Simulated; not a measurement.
**The cluster Cs₃F₂ (doublet): single points with varied inputs**

How do the results and run time of the cluster Cs₃F₂ (doublet) respond when the settings are drawn wide?

Method: the settings change from run to run; program: unnamed code, Gaussian basis.

1 further run of the same task is left out (set aside as unsound or not needed). Runs told in other sessions of the task aren't counted.

### 1 The geometry

The structure was relaxed beforehand with PBE-D4 in a triple-zeta def2 set. Cs takes a core potential in def2 sets; no spin-orbit term is included.

5 atoms, charge 0, spin multiplicity 2.

Atoms are counted from 1 here; the program's logs count them from 0.

Bond lengths: Cs1–F4 2.610 Å, Cs1–F5 2.756 Å, Cs2–F4 2.609 Å, Cs2–F5 2.758 Å, Cs3–F5 2.659 Å. Angles: F4–Cs1–F5 77.7°, F4–Cs2–F5 77.7°, Cs1–F4–Cs2 106.2°, Cs1–F5–Cs2 98.4°, Cs1–F5–Cs3 130.3°, Cs2–F5–Cs3 131.3°.

### 2 PBE0/def2-TZVP

Options: restricted open-shell orbitals, atoms shaken by 0.08 Å, D4 dispersion.

Contents of in.yaml:

```yaml
crystal:
  periodic: [false, false, false]
  atoms:
    - {symbol: Cs, position_ang: [-0.741183, -2.125621, -0.447042]}
    - {symbol: Cs, position_ang: [-0.934420, 2.131972, 0.159435]}
    - {symbol: Cs, position_ang: [3.416718, 0.015688, 0.453063]}
    - {symbol: F, position_ang: [-2.351551, -0.093061, -0.304486]}
    - {symbol: F, position_ang: [0.855903, 0.160784, 0.168703]}
basis:
  gaussian: {orbitals: def2-TZVP}
magnetization: {spin_polarized: false, initial_magnetization: 1}
hamiltonian: {xc: {name: PBE0}, dispersion: d4}
scf: {omitted_lower_state_checks: [starts]}
```

Command:

```bash
$ dft run in.yaml --threads 4 --pin off --events-out ev --progress --plain --max-ram 3916MiB
```

The log of the run:

```text
Functional definition: PBE0
  name "PBE0"
  cite "Adamo & Barone, J. Chem. Phys. 110, 6158 (1999) doi:10.1063/1.478522"
  cite "Perdew, Burke & Ernzerhof, Phys. Rev. Lett. 77, 3865 (1996) doi:10.1103/PhysRevLett.77.3865"
  parent pbe
  parameter a = 0.25
  parameter kappa = 0.804
  parameter beta = 0.06672455060314922
  exchange = (1 - a)*pbe_x(kappa = kappa, mu = beta*pi^2/3) + a*exact_x
  correlation = pbe_c(beta = beta)
these checks for a lower state are left out or cut short: starts
1266 factors; their error is unknown
mean field evaluation 1: about -7071.4734 eV, gradient 7.2e1 eV
mean field evaluation 2: about -6579.4697 eV, gradient 3.1e2 eV
mean field evaluation 4: about -7078.7372 eV, gradient 3.9e1 eV
mean field evaluation 8: about -7081.0649 eV, gradient 1.1e-1 eV
mean field evaluation 16: about -7081.0960 eV, gradient 4.8e-4 eV
mean field -7081.09603480 eV, -260.2254795397 hartree, gradient 2.0e-5 eV, S^2 0.750000; 0 other end points of the search recorded, 0 dependent functions left out
reference -7081.09608994 eV, -260.2254815661 hartree; 23, 22 occupied and 126, 127 virtual orbitals, 1266 factors
Total energy: -7081.17743205 eV, -260.2284708332 hartree
Checks for a lower state left out: starts
```

It took 4.7 s on 4 threads of Arm Neoverse V1, shared host.

### 3 wB97/def2-mTZVP

Set apart from the defaults: atoms shaken by 0.08 Å.

Contents of in.yaml:

```yaml
crystal:
  periodic: [false, false, false]
  atoms:
    - {symbol: Cs, position_ang: [-0.774685, -2.006026, -0.500948]}
    - {symbol: Cs, position_ang: [-1.136458, 2.055852, 0.206896]}
    - {symbol: Cs, position_ang: [3.457279, 0.117974, 0.266474]}
    - {symbol: F, position_ang: [-2.599014, -0.019810, -0.413691]}
    - {symbol: F, position_ang: [0.904392, 0.010315, 0.072728]}
basis:
  gaussian: {orbitals: def2-mTZVP}
magnetization: {spin_polarized: true, initial_magnetization: 1}
hamiltonian: {xc: {name: wB97}}
output: {forces: true}
```

Launched as before.

The log of the run, shortened:

```text
Functional definition: wB97
  name "wB97"
  cite "Chai & Head-Gordon, J. Chem. Phys. 128, 084106 (2008) doi:10.1063/1.2834918"
  cite "Becke, J. Chem. Phys. 107, 8554 (1997) doi:10.1063/1.475007"
[...]
  # The coefficients of nought are those of the uniform gas.
[...]
      + integral(e_c_pw_opposite_spin*poly(b97_u_opposite, 1, cos1, cos2, cos3, cos4))
1240 factors; their error is unknown
653 factors; integrals over basis functions are off by at most 3.7e-5 eV
[...]
mean field -7085.41856582 eV, -260.3843296248 hartree, gradient 2.3e-6 eV, S^2 0.750622; 6 other end points of the search recorded, 0 dependent functions left out
[...]
reference -7085.41855485 eV, -260.3843292216 hartree; 23, 22 occupied and 102, 103 virtual orbitals, 1240 factors
Total energy: -7085.41855485 eV, -260.3843292216 hartree
Atom 0 at    -0.774685    -2.006026    -0.500948 Å, force    -0.260118    -0.024688    -0.048178 eV/Å
Atom 1 at    -1.136458     2.055852     0.206896 Å, force     0.108485    -0.137614    -0.022278 eV/Å
Atom 2 at     3.457279     0.117974     0.266474 Å, force     0.493889     0.034168     0.043817 eV/Å
Atom 3 at    -2.599014    -0.019810    -0.413691 Å, force     0.231169    -0.109344     0.026031 eV/Å
Atom 4 at     0.904392     0.010315     0.072728 Å, force    -0.573425     0.237478     0.000608 eV/Å
Dipole moment:    -0.830495     0.053597     0.018039 e Å
```

Run time: 39 s. Hardware: 4 threads of Arm Neoverse V1, shared host; peak memory 0.89 GiB.

Largest force 0.621 eV/Å, dipole 4.00 D, ⟨S²⟩ 0.751.

### 4 RPBE/def2-SVPD

Options: atoms shaken by 0.03 Å, D3(BJ) dispersion.

Contents of in.yaml:

```yaml
crystal:
  periodic: [false, false, false]
  atoms:
    - {symbol: Cs, position_ang: [-0.833963, -2.122937, -0.396956]}
    - {symbol: Cs, position_ang: [-1.033341, 2.091763, 0.112323]}
    - {symbol: Cs, position_ang: [3.469609, 0.130426, 0.430049]}
    - {symbol: F, position_ang: [-2.539735, -0.088171, -0.366623]}
    - {symbol: F, position_ang: [0.894391, 0.119294, 0.094947]}
basis:
  gaussian: {orbitals: def2-SVPD}
magnetization: {spin_polarized: true, initial_magnetization: 1}
hamiltonian: {xc: {name: RPBE}, dispersion: d3bj}
scf: {omitted_lower_state_checks: [starts]}
output: {forces: true}
```

Launched as before.

The log of the run, shortened:

```text
Functional definition: RPBE
  name "RPBE"
  cite "Hammer, Hansen & Nørskov, Phys. Rev. B 59, 7413 (1999) doi:10.1103/PhysRevB.59.7413"
  cite "Perdew, Burke & Ernzerhof, Phys. Rev. Lett. 77, 3865 (1996) doi:10.1103/PhysRevLett.77.3865"
[...]
1219 factors; their error is unknown
[...]
mean field -7082.13385108 eV, -260.2636185845 hartree, gradient 5.3e-6 eV, S^2 0.750073; 0 other end points of the search recorded, 0 dependent functions left out
[...]
reference -7082.13391377 eV, -260.2636208884 hartree; 23, 22 occupied and 104, 105 virtual orbitals, 1219 factors
Total energy: -7083.05989615 eV, -260.2976501130 hartree
Atom 0 at    -0.833963    -2.122937    -0.396956 Å, force     0.152303     0.308760     0.055771 eV/Å
Atom 1 at    -1.033341     2.091763     0.112323 Å, force     0.012375    -0.239079    -0.031157 eV/Å
Atom 2 at     3.469609     0.130426     0.430049 Å, force     0.227777    -0.007991     0.029288 eV/Å
Atom 3 at    -2.539735    -0.088171    -0.366623 Å, force    -0.061040     0.060727     0.002706 eV/Å
Atom 4 at     0.894391     0.119294     0.094947 Å, force    -0.331415    -0.122418    -0.056607 eV/Å
Dipole moment:    -0.053783     0.062774     0.002849 e Å
Checks for a lower state left out: starts
```

Wall time 6 s (4 threads of Arm Neoverse V1, shared host).

Largest force 0.358 eV/Å, dipole 0.40 D, ⟨S²⟩ 0.750.

### 5 wB97M-V/def2-TZVP

Options: charge +1, multiplicity 1, a grid of angular degree 47.

Contents of in.yaml:

```yaml
crystal:
  periodic: [false, false, false]
  atoms:
    - {symbol: Cs, position_ang: [-0.810112, -2.098504, -0.394641]}
    - {symbol: Cs, position_ang: [-1.049960, 2.033707, 0.145418]}
    - {symbol: Cs, position_ang: [3.487593, 0.120789, 0.468466]}
    - {symbol: F, position_ang: [-2.484724, -0.098266, -0.306902]}
    - {symbol: F, position_ang: [0.857203, 0.042274, 0.087659]}
basis:
  gaussian: {orbitals: def2-TZVP, final_grid: {core_spheres: 20, valence_spheres: 16, degree: 47}}
total_charge: 1
hamiltonian: {xc: {name: wB97M-V}}
scf: {omitted_lower_state_checks: [starts]}
```

The command is unchanged.

The log of the run, shortened:

```text
Functional definition: wB97M-V
  name "wB97M-V"
  cite "Mardirossian & Head-Gordon, J. Chem. Phys. 144, 214110 (2016) doi:10.1063/1.4952647"
  cite "Becke, J. Chem. Phys. 107, 8554 (1997) doi:10.1063/1.475007"
  cite "Vydrov & Van Voorhis, J. Chem. Phys. 133, 244103 (2010) doi:10.1063/1.3521275"
  # Of w^i u^j: cxij and so on, Table III.
[...]
  gx(w, u) = 1 - cx + cx01*u + cx10*w
  gss(w, u) = css00 + css04*u^4 + css10*w + css20*w^2 + css43*w^4*u^3
  gos(w, u) = cos00 + cos10*w + (cos20 + cos21*u)*w^2 + (cos60 + cos61*u)*w^6
[...]
      + integral(e_c_pw_mod_opposite_spin*gos(b97_w_opposite, b97_u_opposite)) + vv10(b, c)
[...]
1266 factors; their error is unknown
465 factors; integrals over basis functions are off by at most 7.6e-5 eV
[...]
mean field -7076.50756844 eV, -260.0568565111 hartree, gradient 5.6e-5 eV, S^2 0.000000; 0 other end points of the search recorded, 0 dependent functions left out
reference -7076.50768748 eV, -260.0568608857 hartree; 22, 22 occupied and 127, 127 virtual orbitals, 1266 factors
Total energy: -7076.50768748 eV, -260.0568608857 hartree
Checks for a lower state left out: starts
```

Wall time 10 s (4 threads of Arm Neoverse V1, shared host).

### 6 The runs in one table

| level | charge | multiplicity | geometry | functions | energy (eV) | time |
| --- | --- | --- | --- | --- | --- | --- |
| PBE0/def2-TZVP | 0 | 2 | shaken | 149 | -7081.177 | 4.7 s |
| wB97/def2-mTZVP | 0 | 2 | shaken | 125 | -7085.419 | 39 s |
| RPBE/def2-SVPD | 0 | 2 | shaken | 127 | -7083.060 | 6 s |
| wB97M-V/def2-TZVP | 1 | 1 | relaxed | 149 | -7076.508 | 10 s |

### 7 Results

```
quantity                  value
    runs                      4
quickest  PBE0/def2-TZVP, 4.7 s
 slowest  wB97/def2-mTZVP, 39 s
```

**Reading.** The runs differ in state or geometry as well as level, so their energies can't be set against each other. wB97/def2-mTZVP took 8 times as long as PBE0/def2-TZVP. The jobs differ in tasks and options as well as level.
